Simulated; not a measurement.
# YRh2: one candidate structure

Aim: relax YRh2 from this start, AlB2 type (P6/mmm, No. 191), and see where it ends.

Program: an electronic-structure code. Level of theory: DFT PBE, scalar-relativistic, plane waves, PAW. These are calculated values, not measurements.

**1. Starting point**

Symmetry: P6/mmm, No. 191, hexagonal system. The conventional cell has a = 3.789 Å, b = 3.789 Å, c = 4.091 Å, α = 90.00°, β = 90.00°, γ = 120.00°. Around Y (site symmetry 6/mmm) lie 12 Rh at 3.00 Å. Rh (site symmetry -6m2) is surrounded by 3 Rh at 2.19 Å.

Structure file:

```xyz
3
Lattice="3.7891 0.0000 0.0000 -1.8946 3.2815 0.0000 0.0000 0.0000 4.0913" Properties=species:S:1:pos:R:3 pbc="T T T"
Y     0.0000    0.0000    0.0000
Rh    0.0000    2.1877    2.0456
Rh    1.8946    1.0938    2.0456
```

This is candidate A: AlB2 type (P6/mmm, No. 191).

**2. Quick check of gap, pressure and forces (candidate A)**

Contents of input.yaml:

```yaml
crystal:
  lattice:
    - [3.7891373461, 0.0, 0.0]
    - [-1.8945686731, 3.2814892002, 0.0]
    - [0.0, 0.0, 4.0912612541]
  atoms:
    - { symbol: "Y", position: [0.0, 0.0, 0.0] }
    - { symbol: Rh, position: [0.3333333333, 0.6666666667, 0.5] }
    - { symbol: Rh, position: [0.6666666667, 0.3333333333, 0.5] }
basis:
  ecutwfc: 420
kpoints:
  mp_grid: { grid: [6, 6, 4] }
hamiltonian:
  xc: pbe
scf:
  occupations: { method: gaussian, width: 0.1 }
  lower_state_search: "off"
output:
  forces: true
  stress: true
  eigenvalues: true
```

Command:

```sh
$ dft run input.yaml --threads 1 --pin off --max-ram 2560MiB --backend cpu --events-out ev --progress --plain --runs-dir out
```

Output (excerpt; [...] marks lines left out):

```text
Warning: RAYON_NUM_THREADS=1 ignored (pool sized by the plan → 1); use --threads N
[...]
Pseudopotentials: kind: paw
Pseudopotential: Y, paw, valence charge 11, recommended cutoff 420 eV (normal), Y.paw
Pseudopotential: Rh, paw, valence charge 17, recommended cutoff 420 eV (normal), Rh.paw
Functional definition: PBE
[...]
Crystal: 3 atoms, lattice volume = 50.871 Å³
Basis set: ecut = 420 eV, 985 PW (Γ), exchange–correlation on 54×54×60 points (8 copies of the dense FFT grid, shifted against one another)
Bands: 27, of which v1, the nominal top of the filled ones, is band 23 counted from 1 (22 counted from 0)
Symmetry: 24 space group operations
Space group: P6/mmm (ITA 191), of the structure as read, at distance tolerance 3.7e-5 Å
k-points: 21 of 144
[...]
SCF iter   1: F=—  HF=-16653.600470 eV  |F-HF|=—  |Δ(HF+E_count)|=         —  Δρ=1.42e-2  dr2=9.41e-2  ethr=1.77e-3  ⟨swp⟩=5.3  Hψ=2160  notcnv=0
[...]
SCF iter   7: F=-16653.573705 eV  HF=-16653.573705 eV  |F-HF|=1.67e-8  |Δ(HF+E_count)|=   2.34e-7  Δρ=7.56e-6  dr2=3.20e-8  ethr=2.22e-10  ⟨swp⟩=3.1  Hψ=2304  notcnv=0
[...]
SCF converged after 7 iterations
Free energy (F): -16653.573705 eV
[...]
E sigma→0 (E₀):  -16653.563350 eV
Entropy (-TS):   -0.020710 eV (-6.903 meV/atom)
Fermi energy:    18.558675 eV
[...]
--- Forces (eV/Å), atoms counted from 1 ---
  atom   1  Y     -0.00000000    -0.00000000     0.00000000
  atom   2  Rh     0.00000000    -0.00000000     0.00000000
  atom   3  Rh    -0.00000000     0.00000000     0.00000000
[...]
--- Stress (GPa, compression-positive) ---
       70.670800       0.000000       0.000000
        0.000000      70.670800       0.000000
        0.000000       0.000000      12.289556
  P = ⅓ Tr σ = 51.2104 GPa (512.104 kbar)
--- Band table (eV; the first three rows and the last of 21) ---
  k-point 0: bands = ["-60.6110", "-59.9985", "-29.2723", "-29.2723", "-28.2470", "-27.7735", "-27.6232", "-27.6232", "-23.4531", "-3.4783", "-3.4264", "-3.4264", "11.6957", "12.9060", "14.2067", "14.2067", "15.1813", "15.1813", "15.3477", "15.3477", "17.0394", "17.0394", "17.5689", [...]
[...]
```

It took 1.3 s on 1 thread of Intel Xeon Platinum 8488C (Sapphire Rapids), shared host; peak memory 0.38 GiB.

From the probe: pressure 51.2 GPa, largest force 0.00 eV/Å, gap on this mesh none (metal). Stress or forces are large, so a loose relaxation on a coarse mesh comes first.

**3. Coarse relaxation (candidate A)**

input.yaml, as its differences from that of step 2:

```diff
@@ -22 +22,6 @@
   eigenvalues: true
+relax:
+  adjacent_minimum: "off"
+  f_tol: 0.04
+  max_steps: 70
+  cell: { stress_tol: 0.4 }
```

Command:

```sh
$ dft run input.yaml --threads 1 --pin off --max-ram 2560MiB --backend cpu --events-out ev --progress --plain --runs-dir out
```

Output:

```text
Warning: RAYON_NUM_THREADS=1 ignored (pool sized by the plan → 1); use --threads N
Engine: dft, x86_64-unknown-linux-gnu
[... 4 set-up lines as earlier in the session ...]
  parameter kappa = 0.804
  parameter beta = 0.06672455060314922
  exchange = pbe_x(kappa = kappa, mu = beta*pi^2/3)
  correlation = pbe_c(beta = beta)
Crystal: 3 atoms, lattice volume = 50.871 Å³
Basis set: ecut = 420 eV, 985 PW (Γ), exchange–correlation on 54×54×60 points (8 copies of the dense FFT grid, shifted against one another)
Bands: 27, of which v1, the nominal top of the filled ones, is band 23 counted from 1 (22 counted from 0)
[... 2 set-up lines as earlier in the session ...]
k-points: 21 of 144
Non-local potential: Y, projectors of the file, l = 0: 3, l = 1: 2, l = 2: 2, l = 3: 1
Non-local potential: Rh, projectors of the file, l = 0: 3, l = 1: 2, l = 2: 2, l = 3: 1
PAW form: soft (Blöchl's): semilocal exchange-correlation on the pseudo side does not see the compensation charge
PAW one-centre angular grid: Y, 590 points (default); XC on 64 Gauss nodes
PAW one-centre angular grid: Rh, 590 points (default); XC on 64 Gauss nodes
Initial density: superposition of atomic densities (neutral atoms: chi_scale 0, normalization atom), corrected by the library's trained network
Initial wavefunctions: pseudopotential atomic-orbital guess
Functional: x = pbe(κ = 0.804, μ = 0.2195149727645171), c = pbe(β = 0.06672455060314922)
SCF iter   1: F=—  HF=-16653.600470 eV  |F-HF|=—  |Δ(HF+E_count)|=         —  Δρ=1.42e-2  dr2=9.41e-2  ethr=1.77e-3  ⟨swp⟩=5.3  Hψ=2160  notcnv=0
preconditioner: auto → Kerker (q_TF=auto, 2.673 Å⁻¹)  [metal: Δε(μ)=0.031 eV  Ē_g=9.719 eV  σ=0.100 eV  W_gap=0.17  n_scr=20 (ndim 8)  ℏωp=27.1 eV  f_vac=0.000  D(μ)=3.75/eV (n_scr^D=40)]
SCF iter   2: F=—  HF=-16653.583238 eV  |F-HF|=—  |Δ(HF+E_count)|=   1.72e-2  Δρ=6.81e-3  dr2=3.14e-2  ethr=2.09e-4  ⟨swp⟩=1.0  Hψ=735  notcnv=0
SCF iter   3: F=—  HF=-16653.573996 eV  |F-HF|=—  |Δ(HF+E_count)|=   9.24e-3  Δρ=1.80e-3  dr2=1.15e-3  ethr=6.98e-5  ⟨swp⟩=2.6  Hψ=898  notcnv=0
SCF iter   4: F=—  HF=-16653.573734 eV  |F-HF|=—  |Δ(HF+E_count)|=   2.63e-4  Δρ=6.56e-4  dr2=1.38e-4  ethr=2.56e-6  ⟨swp⟩=2.5  Hψ=960  notcnv=0
SCF iter   5: F=—  HF=-16653.573705 eV  |F-HF|=—  |Δ(HF+E_count)|=   2.89e-5  Δρ=1.93e-4  dr2=1.29e-5  ethr=3.06e-7  ⟨swp⟩=2.3  Hψ=823  notcnv=0
SCF iter   6: F=—  HF=-16653.573705 eV  |F-HF|=—  |Δ(HF+E_count)|=   5.28e-7  Δρ=7.80e-5  dr2=1.21e-6  ethr=2.88e-8  ⟨swp⟩=2.3  Hψ=853  notcnv=0
SCF iter   7: F=-16653.573705 eV  HF=-16653.573705 eV  |F-HF|=1.67e-8  |Δ(HF+E_count)|=   2.34e-7  Δρ=7.56e-6  dr2=3.20e-8  ethr=2.22e-10  ⟨swp⟩=3.1  Hψ=2304  notcnv=0
SCF 1 converged in 7 iterations: F = -16653.573705 eV  dr2 = 3.20e-8
relax step   1: F+E_penalty+E_count = -16653.57370493 eV  Δ(F+E_penalty+E_count) = +0.000e0 eV  max|allowed force component| = 3.084e-17 eV/Å  Δτ_max = 0.0000 Å  P = +51.210 GPa  Ω = 50.871 Å³  (7 SCF iters, dr2 threshold 1.00e-7 eV, accepted)
Crystal: 3 atoms, lattice volume = 56.433 Å³
Basis set: ecut = 420 eV, 1105 PW (Γ), exchange–correlation on 54×54×60 points (8 copies of the dense FFT grid, shifted against one another)
Initial density: handed on by an earlier stage of this run
Initial wavefunctions: those handed on with the density
iter 1 solved again at ethr=1.08e-3 eV; its pass at ethr=3.10e-3 eV (dr2=4.87e-1 eV) is discarded
SCF iter   1: F=—  HF=-16655.215102 eV  |F-HF|=—  |Δ(HF+E_count)|=         —  Δρ=1.98e-2  dr2=4.91e-1  ethr=1.08e-3  ⟨swp⟩=1.0  Hψ=3188  notcnv=0
preconditioner: auto → Kerker (q_TF=auto, 2.627 Å⁻¹)  [metal: Δε(μ)=0.023 eV  Ē_g=9.286 eV  σ=0.100 eV  W_gap=0.13  n_scr=20 (ndim 8)  ℏωp=25.7 eV  f_vac=0.000  D(μ)=4.25/eV (n_scr^D=58)]
SCF iter   2: F=—  HF=-16655.164462 eV  |F-HF|=—  |Δ(HF+E_count)|=   5.06e-2  Δρ=9.69e-3  dr2=1.52e-1  ethr=1.08e-3  ⟨swp⟩=1.6  Hψ=597  notcnv=0
SCF iter   3: F=—  HF=-16655.136727 eV  |F-HF|=—  |Δ(HF+E_count)|=   2.77e-2  Δρ=2.54e-3  dr2=1.19e-2  ethr=3.38e-4  ⟨swp⟩=1.9  Hψ=671  notcnv=0
SCF iter   4: F=—  HF=-16655.133844 eV  |F-HF|=—  |Δ(HF+E_count)|=   2.88e-3  Δρ=6.76e-4  dr2=2.01e-4  ethr=2.64e-5  ⟨swp⟩=1.9  Hψ=713  notcnv=0
SCF iter   5: F=—  HF=-16655.133821 eV  |F-HF|=—  |Δ(HF+E_count)|=   2.36e-5  Δρ=1.52e-4  dr2=1.52e-5  ethr=4.47e-7  ⟨swp⟩=2.0  Hψ=797  notcnv=0
SCF iter   6: F=—  HF=-16655.133820 eV  |F-HF|=—  |Δ(HF+E_count)|=   7.66e-7  Δρ=5.05e-5  dr2=1.91e-6  ethr=3.38e-8  ⟨swp⟩=2.0  Hψ=769  notcnv=0
SCF iter   7: F=-16655.133820 eV  HF=-16655.133820 eV  |F-HF|=8.24e-8  |Δ(HF+E_count)|=   1.46e-7  Δρ=1.28e-5  dr2=1.43e-7  ethr=6.67e-10  ⟨swp⟩=5.1  Hψ=2180  notcnv=0
SCF 2 converged in 7 iterations: F = -16655.133820 eV  dr2 = 1.43e-7
relax step   2: F+E_penalty+E_count = -16655.13381977 eV  Δ(F+E_penalty+E_count) = -1.560e0 eV  max|allowed force component| = 8.866e-18 eV/Å  Δτ_max = 0.0000 Å  P = +20.169 GPa  Ω = 56.433 Å³  energy of the carried Pulay correction = -2.966e-3 eV  (7 SCF iters, dr2 threshold 3.00e-7 eV, accepted)
Crystal: 3 atoms, lattice volume = 58.673 Å³
Basis set: ecut = 420 eV, 1147 PW (Γ), exchange–correlation on 54×54×60 points (8 copies of the dense FFT grid, shifted against one another)
iter 1 solved again at ethr=4.22e-5 eV; its pass at ethr=3.10e-3 eV (dr2=1.90e-2 eV) is discarded
SCF iter   1: F=—  HF=-16655.740437 eV  |F-HF|=—  |Δ(HF+E_count)|=         —  Δρ=6.37e-3  dr2=1.96e-2  ethr=4.22e-5  ⟨swp⟩=1.2  Hψ=3074  notcnv=0
preconditioner: auto → Kerker (q_TF=auto, 2.610 Å⁻¹)  [metal: Δε(μ)=0.032 eV  Ē_g=8.971 eV  σ=0.100 eV  W_gap=0.18  n_scr=20 (ndim 8)  ℏωp=25.2 eV  f_vac=0.000  D(μ)=3.69/eV (n_scr^D=28)]
SCF iter   2: F=—  HF=-16655.740295 eV  |F-HF|=—  |Δ(HF+E_count)|=   1.43e-4  Δρ=3.72e-3  dr2=6.95e-3  ethr=4.22e-5  ⟨swp⟩=1.0  Hψ=567  notcnv=0
SCF iter   3: F=—  HF=-16655.740316 eV  |F-HF|=—  |Δ(HF+E_count)|=   2.16e-5  Δρ=5.35e-4  dr2=2.38e-4  ethr=1.54e-5  ⟨swp⟩=2.1  Hψ=725  notcnv=0
SCF iter   4: F=—  HF=-16655.740322 eV  |F-HF|=—  |Δ(HF+E_count)|=   5.79e-6  Δρ=1.59e-4  dr2=2.74e-5  ethr=5.29e-7  ⟨swp⟩=2.4  Hψ=787  notcnv=0
SCF iter   5: F=—  HF=-16655.740318 eV  |F-HF|=—  |Δ(HF+E_count)|=   3.89e-6  Δρ=4.94e-5  dr2=2.77e-6  ethr=6.08e-8  ⟨swp⟩=2.1  Hψ=774  notcnv=0
SCF iter   6: F=-16655.740317 eV  HF=-16655.740317 eV  |F-HF|=1.74e-7  |Δ(HF+E_count)|=   8.77e-7  Δρ=2.44e-5  dr2=2.68e-7  ethr=6.67e-10  ⟨swp⟩=3.1  Hψ=2311  notcnv=0
SCF 3 converged in 6 iterations: F = -16655.740317 eV  dr2 = 2.68e-7
relax step   3: F+E_penalty+E_count = -16655.74031720 eV  Δ(F+E_penalty+E_count) = -6.065e-1 eV  max|allowed force component| = 4.934e-17 eV/Å  Δτ_max = 0.0000 Å  P = +6.265 GPa  Ω = 58.673 Å³  energy of the carried Pulay correction = -4.350e-3 eV  (6 SCF iters, dr2 threshold 3.00e-7 eV, accepted)
[... 11 lines left out ...]
relax step   4: F+E_penalty+E_count = -16655.82537911 eV  Δ(F+E_penalty+E_count) = -8.506e-2 eV  max|allowed force component| = 2.776e-17 eV/Å  Δτ_max = 0.0000 Å  P = -1.423 GPa  Ω = 60.821 Å³  energy of the carried Pulay correction = -5.490e-3 eV  (6 SCF iters, dr2 threshold 3.00e-7 eV, accepted)
[... 11 lines left out ...]
relax step   5: F+E_penalty+E_count = -16655.84263661 eV  Δ(F+E_penalty+E_count) = -1.726e-2 eV  max|allowed force component| = 1.696e-17 eV/Å  Δτ_max = 0.0000 Å  P = -0.666 GPa  Ω = 59.912 Å³  energy of the carried Pulay correction = -5.156e-3 eV  (6 SCF iters, dr2 threshold 3.00e-7 eV, accepted)
[... 11 lines left out ...]
relax step   6: F+E_penalty+E_count = -16655.84244063 eV  Δ(F+E_penalty+E_count) = +1.960e-4 eV  max|allowed force component| = 2.776e-17 eV/Å  Δτ_max = 0.0000 Å  P = +0.387 GPa  Ω = 58.003 Å³  energy of the carried Pulay correction = -4.464e-3 eV  (6 SCF iters, dr2 threshold 3.00e-7 eV, rejected (line search))
[... 12 lines left out ...]
relax step   7: F+E_penalty+E_count = -16655.85088131 eV  Δ(F+E_penalty+E_count) = -8.245e-3 eV  max|allowed force component| = 9.252e-18 eV/Å  Δτ_max = 0.0000 Å  P = -0.126 GPa  Ω = 58.979 Å³  energy of the carried Pulay correction = -4.822e-3 eV  (7 SCF iters, accepted)
[... 12 lines left out ...]
relax step   8: F+E_penalty+E_count = -16655.87705554 eV  Δ(F+E_penalty+E_count) = -2.617e-2 eV  max|allowed force component| = 1.850e-17 eV/Å  Δτ_max = 0.0000 Å  P = +0.648 GPa  Ω = 58.979 Å³  stress off target by 8.09e-1 GPa  SCF on the basis re-selected at this cell (its energy is not comparable with the rows above)  (6 SCF iters)
[... 12 lines left out ...]
relax step   9: F+E_penalty+E_count = -16655.87756389 eV  Δ(F+E_penalty+E_count) = -5.084e-4 eV  max|allowed force component| = 3.547e-17 eV/Å  Δτ_max = 0.0000 Å  P = +0.155 GPa  Ω = 59.180 Å³  energy of the carried Pulay correction = -7.502e-5 eV  (6 SCF iters, dr2 threshold 3.00e-7 eV, accepted)
iter 1 solved again at ethr=1.24e-7 eV; its pass at ethr=3.10e-3 eV (dr2=5.57e-5 eV) is discarded
SCF iter   1: F=—  HF=-16655.877593 eV  |F-HF|=—  |Δ(HF+E_count)|=         —  Δρ=7.70e-5  dr2=7.96e-8  ethr=1.24e-7  ⟨swp⟩=3.0  Hψ=3463  notcnv=0
preconditioner: auto → Kerker (q_TF=auto, 2.607 Å⁻¹)  [metal: Δε(μ)=0.061 eV  Ē_g=8.784 eV  σ=0.100 eV  W_gap=0.33  n_scr=20 (ndim 8)  ℏωp=25.1 eV  f_vac=0.000  D(μ)=4.04/eV (n_scr^D=46)]
SCF iter   2: F=—  HF=-16655.877623 eV  |F-HF|=—  |Δ(HF+E_count)|=   2.99e-5  Δρ=3.90e-5  dr2=1.98e-8  ethr=1.77e-10  ⟨swp⟩=2.0  Hψ=1033  notcnv=0
iter 3 did not close the SCF: its close was put off for the readings that it lacked (scf_convergence_deferred on its scf_iter line)
SCF iter   3: F=-16655.877627 eV  HF=-16655.877627 eV  |F-HF|=2.29e-9  |Δ(HF+E_count)|=   4.03e-6  Δρ=1.36e-6  dr2=2.30e-10  ethr=4.41e-11  ⟨swp⟩=1.7  Hψ=685  notcnv=0
iter 4 did not close the SCF: its close was put off for the readings that it lacked (scf_convergence_deferred on its scf_iter line)
SCF iter   4: F=-16655.877627 eV  HF=-16655.877627 eV  |F-HF|=3.64e-12  |Δ(HF+E_count)|=   2.32e-9  Δρ=3.40e-7  dr2=4.66e-11  ethr=1.00e-12  ⟨swp⟩=1.0  Hψ=589  notcnv=0
iter 5 did not close the SCF: its close was put off for the readings that it lacked (scf_convergence_deferred on its scf_iter line)
SCF iter   5: F=-16655.877627 eV  HF=-16655.877627 eV  |F-HF|=3.64e-12  |Δ(HF+E_count)|=  1.09e-11  Δρ=9.02e-8  dr2=6.66e-12  ethr=1.00e-12  ⟨swp⟩=1.0  Hψ=567  notcnv=0
iter 6 did not close the SCF: its close was put off for the readings that it lacked (scf_convergence_deferred on its scf_iter line)
SCF iter   6: F=-16655.877627 eV  HF=-16655.877627 eV  |F-HF|=3.64e-12  |Δ(HF+E_count)|=  3.64e-12  Δρ=3.84e-8  dr2=2.96e-13  ethr=1.00e-12  ⟨swp⟩=1.0  Hψ=567  notcnv=0
SCF iter   7: F=-16655.877627 eV  HF=-16655.877627 eV  |F-HF|=3.64e-12  |Δ(HF+E_count)|=    0.00e0  Δρ=6.92e-9  dr2=2.88e-14  ethr=1.00e-12  ⟨swp⟩=1.0  Hψ=1218  notcnv=0
SCF 10 converged in 7 iterations: F = -16655.877627 eV  dr2 = 2.88e-14
relax step  10: F+E_penalty+E_count = -16655.87762726 eV  Δ(F+E_penalty+E_count) = -6.337e-5 eV  max|allowed force component| = 5.860e-17 eV/Å  Δτ_max = 0.0000 Å  P = +0.152 GPa  Ω = 59.180 Å³  stress off target by 1.95e-1 GPa  SCF on the basis re-selected at this cell (its energy is not comparable with the rows above)  (7 SCF iters)
basis re-selected at this cell: Δ(F+E_penalty+E_count) = -6.337e-5 eV, ΔP = -0.002 GPa vs the last step (what re-selecting the basis moved, of the pressure what is left beyond the Pulay correction that the steps carried, after the strain that the cell walked since its last selection, with what the two solves' SCF thresholds leave and, on support functions, any second-order correction that the steps lacked; it is no measure of the basis error at this ecutwfc). This SCF's stress stands 1.95e-1 GPa from its target on what of the cell is left free (relax.cell.stress_tol is 4.00e-1 GPa) and its largest allowed force component is 5.86e-17 eV/Å (relax.f_tol is 4.00e-2 eV/Å): within both
SCF converged after 7 iterations
Free energy (F): -16655.877627 eV
Harris-Foulkes:  -16655.877627 eV  (|F-HF|=3.64e-12)
Internal energy: -16655.857450 eV  (E = F + TS)
E sigma→0 (E₀):  -16655.867539 eV
Entropy (-TS):   -0.020177 eV (-6.726 meV/atom)
Fermi energy:    14.947180 eV
--- Per-component energies (eV) ---
  E_band       = -451.238534
  E_kinetic    = 1452.242287
  E_local      = -4909.742920  (includes V_loc(G=0)·N_el)
  E_nonlocal   = 762.839575
  E_hartree    = 1798.714687
  E_xc         = -616.901961
  E_vxc        = -755.760504  (∫ρ·V_xc dr)
  E_paw        = -10000.790742  (= ΣΔE_a)
  E_vpaw       = -598.248130  (= ΣTr[D̂ρ^β])
  E_aug_tail   = 0.001791  (compensation charges beyond the density's cutoff)
  E_ewald      = -5142.220167
  E_smearing   = -0.020177  (= −TS)
  E_closure    = -0.000000  (closes the sum)
  Σ components = -16655.877627   (vs F -16655.877627, Δ=0.00e0)
--- Forces (eV/Å), atoms counted from 1 ---
  atom   1  Y     -0.00000000     0.00000000     0.00000000
  atom   2  Rh     0.00000000     0.00000000     0.00000000
  atom   3  Rh    -0.00000000     0.00000000     0.00000000
  max |Σ_I F_I| component: 4.63e-18 eV/Å
--- Stress (GPa, compression-positive) ---
        0.195054       0.000000       0.000000
        0.000000       0.195054       0.000000
        0.000000       0.000000       0.066390
  P = ⅓ Tr σ = 0.1522 GPa (1.522 kbar)
--- Band table (eV; the first three rows and the last of 21) ---
  k-point 0: bands = ["-63.0437", "-62.8957", "-31.2572", "-31.2572", "-30.7476", "-30.7109", "-30.7109", "-30.6131", "-26.9980", "-6.9933", "-6.9933", "-6.8780", "9.1928", "11.1808", "12.5913", "12.5913", "12.6848", "12.6848", "12.7200", "12.7200", "13.9481", "14.1312", "14.1312", "16.6769", "16.6769", "17.3191", "19.9967"]
  k-point 1: bands = ["-63.0435", "-62.8955", "-31.2566", "-31.2566", "-30.7549", "-30.7105", "-30.7105", "-30.6175", "-26.9872", "-7.0156", "-6.9820", "-6.9820", "9.9547", "11.6852", "11.9699", "11.9699", "12.3201", "12.3201", "12.8146", "12.8146", "14.3218", "14.3218", "14.4949", "17.0714", "17.9199", "17.9199", "19.6475"]
  k-point 2: bands = ["-63.0433", "-62.8953", "-31.2561", "-31.2561", "-30.7622", "-30.7101", "-30.7101", "-30.6219", "-26.9764", "-7.1488", "-6.9706", "-6.9706", "10.7951", "11.5757", "11.5757", "12.0043", "12.0043", "12.8386", "12.8386", "12.9741", "14.4280", "14.4280", "14.7136", "15.1673", "19.5019", "19.5019", "19.5458"]
  k-point 20: bands = ["-62.9697", "-62.9697", "-31.3225", "-30.9848", "-30.9848", "-30.6908", "-30.6908", "-30.6411", "-26.9777", "-7.1227", "-7.0179", "-7.0179", "10.8031", "11.2387", "11.9319", "11.9319", "12.7782", "12.7782", "14.0161", "14.0161", "14.7994", "14.7994", "15.0163", "16.2955", "16.3954", "16.3954", "17.2489"]
--- Relaxed structure (8 steps of the walk, 7 accepted, 2 SCFs on fresh bases) ---
  F+E_penalty+E_count = -16655.87762726 eV   max|allowed force component| = 5.860e-17 eV/Å   (the final SCF, on the basis selected at the relaxed cell)
  cell:  # Å, volume = 59.1798 Å³
    - [4.308554288791325, 3.2824774548568274e-11, 0.0]
    - [-2.1542771444240896, 3.7313174676612695, 0.0]
    - [0.0, 0.0, 3.681118451737474]
  atoms:
    - { symbol: Y, position: [-2.650408555162884e-35, 5.288279257162886e-35, 0.0] }
    - { symbol: Rh, position: [0.33333333333333326, 0.6666666666666665, 0.5] }
    - { symbol: Rh, position: [0.6666666666666665, 0.33333333333333326, 0.5] }
```

Wall time 15 s (1 thread of Intel Xeon Platinum 8488C (Sapphire Rapids), shared host); peak memory 0.41 GiB.

Step by step:

```csv
step,E - E(step 1) (eV/cell),largest force component (eV/Å),pressure (GPa),volume (Å³)
1,0.0000,0.0000,51.21,50.87
2,-1.5601,0.0000,20.17,56.43
3,-2.1666,0.0000,6.27,58.67
4,-2.2517,0.0000,-1.42,60.82
5,-2.2689,0.0000,-0.67,59.91
6,-2.2687,0.0000,0.39,58.00
7,-2.2772,0.0000,-0.13,58.98
8,-2.3034,0.0000,0.65,58.98
9,-2.3039,0.0000,0.15,59.18
10,-2.3039,0.0000,0.15,59.18
```

Step 1 is the start. Steps 8, 10 each repeat the geometry before them on a plane-wave basis chosen anew, so the energy can jump there without any move. Step 6 was tried and not accepted.

|  | before | after | change |
| --- | --- | --- | --- |
| a (Å) | 3.789 | 4.309 | +13.7 % |
| b (Å) | 3.789 | 4.309 | +13.7 % |
| c (Å) | 4.091 | 3.681 | -10.0 % |
| volume (Å³/atom) | 16.96 | 19.73 | +16.3 % |
| shortest distance (Å) | 2.188 | 2.488 | +13.7 % |
| space group (0.01 Å) | P6/mmm | P6/mmm | same |

Forces and stress were held to the start's 24 operations: a distortion of lower symmetry was not tested.

[end of part 1 of 2]
